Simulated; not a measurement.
# B₂H₄O₅: single points with varied inputs, part 2 of 2

Gaussian basis; the settings change from run to run.

### Step 8. revPBE/aug-pcseg-2

Set apart from the defaults: density fitting with cc-pVTZ-jkfit, D3(BJ) dispersion, relativity set to none.

Input file in.yaml:

```yaml
crystal:
  periodic: [false, false, false]
  atoms:
    - {symbol: O, position_ang: [-1.801258, 0.766533, 0.555922]}
    - {symbol: B, position_ang: [-1.264305, -0.461834, 0.373974]}
    - {symbol: O, position_ang: [-2.052668, -1.547892, 0.590953]}
    - {symbol: O, position_ang: [0.054494, -0.677531, -0.024203]}
    - {symbol: B, position_ang: [1.018294, 0.248502, -0.296653]}
    - {symbol: O, position_ang: [0.734517, 1.585698, -0.189707]}
    - {symbol: O, position_ang: [2.270209, -0.130427, -0.676810]}
    - {symbol: H, position_ang: [-1.163640, 1.467205, 0.377126]}
    - {symbol: H, position_ang: [-1.581305, -2.368169, 0.435720]}
    - {symbol: H, position_ang: [1.484253, 2.145078, -0.404321]}
    - {symbol: H, position_ang: [2.366609, -1.084162, -0.721401]}
basis:
  gaussian: {orbitals: aug-pcseg-2, fitting: {mean_field: cc-pVTZ-jkfit}}
hamiltonian: {xc: {name: revPBE}, dispersion: d3bj, pseudopotentials: {relativity: none}}
```

On the command line:

```console
$ dft run in.yaml --threads 2 --pin off --events-out ev --progress --plain --max-ram 32768MiB --backend cuda --devices 0, --max-vram 18GiB
```

The log of the run:

```text
Functional definition: revPBE
  name "revPBE"
  cite "Zhang & Yang, Phys. Rev. Lett. 80, 890 (1998) doi:10.1103/PhysRevLett.80.890"
  cite "Perdew, Burke & Ernzerhof, Phys. Rev. Lett. 77, 3865 (1996) doi:10.1103/PhysRevLett.77.3865"
  parameter kappa = 1.245
  parameter beta = 0.06672455060314922
  exchange = pbe_x(kappa = kappa, mu = beta*pi^2/3)
  correlation = pbe_c(beta = beta)
673 factors; integrals over basis functions are off by at most 7.8e-1 eV
mean field evaluation 1: about -11641.5195 eV, gradient 1.2e2 eV
mean field evaluation 2: about -11575.7838 eV, gradient 2.2e2 eV
mean field evaluation 4: about -11662.4786 eV, gradient 1.4e1 eV
mean field evaluation 8: about -11662.7858 eV, gradient 7.3e-2 eV
mean field evaluation 16: about -11662.7873 eV, gradient 3.2e-4 eV
mean field -11662.78733977 eV, -428.5995294154 hartree, gradient 2.3e-5 eV, S^2 0.000000; 0 other end points of the search recorded, 0 dependent functions left out
reference -11662.78743151 eV, -428.5995327869 hartree; 27, 27 occupied and 387, 387 virtual orbitals, 673 factors
Total energy: -11663.27149023 eV, -428.6173216164 hartree
```

Run time: 13 s. Hardware: 1 × H100 (card shared with other runs) with 2 threads, shared host; peak host memory 0.83 GiB.

### Step 9. r2SCANh/ANO-RCC-VTZP

Set apart from the defaults: density fitting with def2-universal-jkfit, high accuracy.

Edit in.yaml of step 8 so:

```diff
@@ -15,3 +15,4 @@
 basis:
-  gaussian: {orbitals: aug-pcseg-2, fitting: {mean_field: cc-pVTZ-jkfit}}
-hamiltonian: {xc: {name: revPBE}, dispersion: d3bj, pseudopotentials: {relativity: none}}
+  gaussian: {orbitals: ANO-RCC-VTZP, fitting: {mean_field: def2-universal-jkfit}}
+hamiltonian: {xc: {name: r2SCANh}}
+accuracy: high
```

On the command line:

```console
$ dft run in.yaml --threads 2 --pin off --events-out ev --progress --plain --max-ram 32768MiB --backend cpu
```

The log of the run:

```text
Functional definition: r2SCANh
  name "r2SCANh"
  cite "Bursch, Neugebauer, Ehlert & Grimme, J. Chem. Phys. 156, 134105 (2022) doi:10.1063/5.0086040"
  cite "Furness, Kaplan, Ning, Perdew & Sun, J. Phys. Chem. Lett. 11, 8208 (2020) doi:10.1021/acs.jpclett.0c02405"
  cite "Furness, Kaplan, Ning, Perdew & Sun, J. Phys. Chem. Lett. 11, 9248 (2020) doi:10.1021/acs.jpclett.0c03077"
  parent r2scan
  parameter a = 0.1
  parameter k0 = 0.174
  parameter k1 = 0.065
  parameter a1 = 4.9479
  exchange = (1 - a)*r2scan_x(k0 = k0, k1 = k1, a1 = a1) + a*exact_x
  correlation = r2scan_c
607 factors; integrals over basis functions are off by at most 8.9e-1 eV
mean field evaluation 1: about -11653.3571 eV, gradient 1.0e2 eV
mean field evaluation 2: about -11635.3169 eV, gradient 1.4e2 eV
mean field evaluation 4: about -11668.4779 eV, gradient 7.2e0 eV
mean field evaluation 8: about -11668.5686 eV, gradient 9.6e-2 eV
mean field evaluation 16: about -11668.5686 eV, gradient 2.1e-5 eV
mean field -11668.56861013 eV, -428.8119871825 hartree, gradient 1.8e-8 eV, S^2 0.000000; 0 other end points of the search recorded, 0 dependent functions left out
reference -11668.56861195 eV, -428.8119872492 hartree; 27, 27 occupied and 239, 239 virtual orbitals, 607 factors
Total energy: -11668.56861195 eV, -428.8119872492 hartree
Relativity: scalar
```

Run time: 29 s. Hardware: 2 threads, shared host; peak memory 0.64 GiB.

### Step 10. rPW86-PBE/cc-pVDZ

Set apart from the defaults: a grid of angular degree 23, D4 dispersion, the search for lower states set to full.

Edit in.yaml of step 9 so:

```diff
@@ -15,4 +15,5 @@
 basis:
-  gaussian: {orbitals: ANO-RCC-VTZP, fitting: {mean_field: def2-universal-jkfit}}
-hamiltonian: {xc: {name: r2SCANh}}
-accuracy: high
+  gaussian: {orbitals: cc-pVDZ, final_grid: {core_spheres: 8, valence_spheres: 7, degree: 23}}
+hamiltonian: {xc: {name: rPW86-PBE}, dispersion: d4}
+scf: {lower_state_search: full}
+output: {forces: true}
```

Same command.

The log of the run:

```text
Functional definition: rPW86-PBE
  name "rPW86-PBE"
  cite "Murray, Lee & Langreth, J. Chem. Theory Comput. 5, 2754 (2009) doi:10.1021/ct900365q"
  cite "Perdew, Burke & Ernzerhof, Phys. Rev. Lett. 77, 3865 (1996) doi:10.1103/PhysRevLett.77.3865"
  parent pbe
  exchange = rpw86_x
  correlation = pbe_c
1215 factors; their error is unknown
mean field evaluation 1: about -11665.1111 eV, gradient 1.1e2 eV
mean field evaluation 2: about -11627.9906 eV, gradient 1.8e2 eV
mean field evaluation 4: about -11683.5030 eV, gradient 1.0e1 eV
mean field evaluation 8: about -11683.6899 eV, gradient 2.3e-1 eV
mean field evaluation 16: about -11683.6087 eV, gradient 1.7e-4 eV
mean field -11683.60867857 eV, -429.3646995031 hartree, gradient 1.9e-5 eV, S^2 0.000000; 0 other end points of the search recorded, 0 dependent functions left out
the calculation of the forces begins
reference -11683.60876645 eV, -429.3647027324 hartree; 27, 27 occupied and 91, 91 virtual orbitals, 1215 factors
Total energy: -11683.84402790 eV, -429.3733484315 hartree
Atom 0 at    -1.801258     0.766533     0.555922 Å, force    -0.895957     0.176951     0.271182 eV/Å
Atom 1 at    -1.264305    -0.461834     0.373974 Å, force     0.173271     0.030982    -0.051327 eV/Å
Atom 2 at    -2.052668    -1.547892     0.590953 Å, force    -0.915824     0.058592     0.274956 eV/Å
Atom 3 at     0.054494    -0.677531    -0.024203 Å, force     0.177756    -0.645545    -0.064133 eV/Å
Atom 4 at     1.018294     0.248502    -0.296653 Å, force     0.043065    -0.085937    -0.014278 eV/Å
Atom 5 at     0.734517     1.585698    -0.189707 Å, force    -0.793875     0.359424     0.243132 eV/Å
Atom 6 at     2.270209    -0.130427    -0.676810 Å, force     0.667767     0.584111    -0.189879 eV/Å
Atom 7 at    -1.163640     1.467205     0.377126 Å, force     0.542133     0.453820    -0.154534 eV/Å
Atom 8 at    -1.581305    -2.368169     0.435720 Å, force     0.414215    -0.586508    -0.134042 eV/Å
Atom 9 at     1.484253     2.145078    -0.404321 Å, force     0.574107     0.389101    -0.164905 eV/Å
Atom 10 at     2.366609    -1.084162    -0.721401 Å, force     0.013342    -0.734991    -0.016172 eV/Å
Dipole moment:     0.667953    -0.102389    -0.201450 e Å
```

Wall time 2.2 s (2 threads, shared host).

Largest force 0.958 eV/Å, dipole 3.39 D.

### Step 11. All runs side by side

```
               level  charge  multiplicity  geometry  functions  energy (eV)     time
    wB97/def2-mTZVPP      -1             2   relaxed        178   -11662.117     98 s
  HSE06/x2c-TZVPPall       0             3   relaxed        273   -11653.216  5.2 min
     SPW92/6-31++G**       0             1   relaxed        157   -11574.447    2.9 s
  wB97M-V/def2-TZVPP       1             2   relaxed        273   -11651.972  2.4 min
     wB97/cc-pVTZ-DK       1             2    shaken        266   -11657.245     77 s
        B3LYP/6-31G*       0             1   relaxed        113   -11661.365    1.8 s
  revPBE/aug-pcseg-2       0             1   relaxed        414   -11663.271     13 s
r2SCANh/ANO-RCC-VTZP       0             1   relaxed        266   -11668.569     29 s
   rPW86-PBE/cc-pVDZ       0             1   relaxed        118   -11683.844    2.2 s
```

### Step 12. What came out

What follows sums up all 2 parts.

| quantity | value |
| --- | --- |
| runs | 9 |
| quickest | B3LYP/6-31G*, 1.8 s |
| slowest | HSE06/x2c-TZVPPall, 5.2 min |
| spread of total energies, same state and geometry | 109.4 eV |
| dipole, same state and geometry | 3.39 to 3.83 D |

In words: Run time spans a factor of 178, from B3LYP/6-31G* to HSE06/x2c-TZVPPall. The jobs differ in tasks and options as well as level. The totals spread over 109 eV; they can't be compared across methods or bases. At the PBE0-D4/def2-TZVP geometry and in the same state, runs without warnings or point charges leave forces up to 0.97 eV/Å (SPW92/6-31++G**).

Hardware for the timed runs behind this: 2 threads (processor not recorded), plus one NVIDIA H100 GPU for one of the runs. Some GPUs were shared with other jobs. The program was a development build.
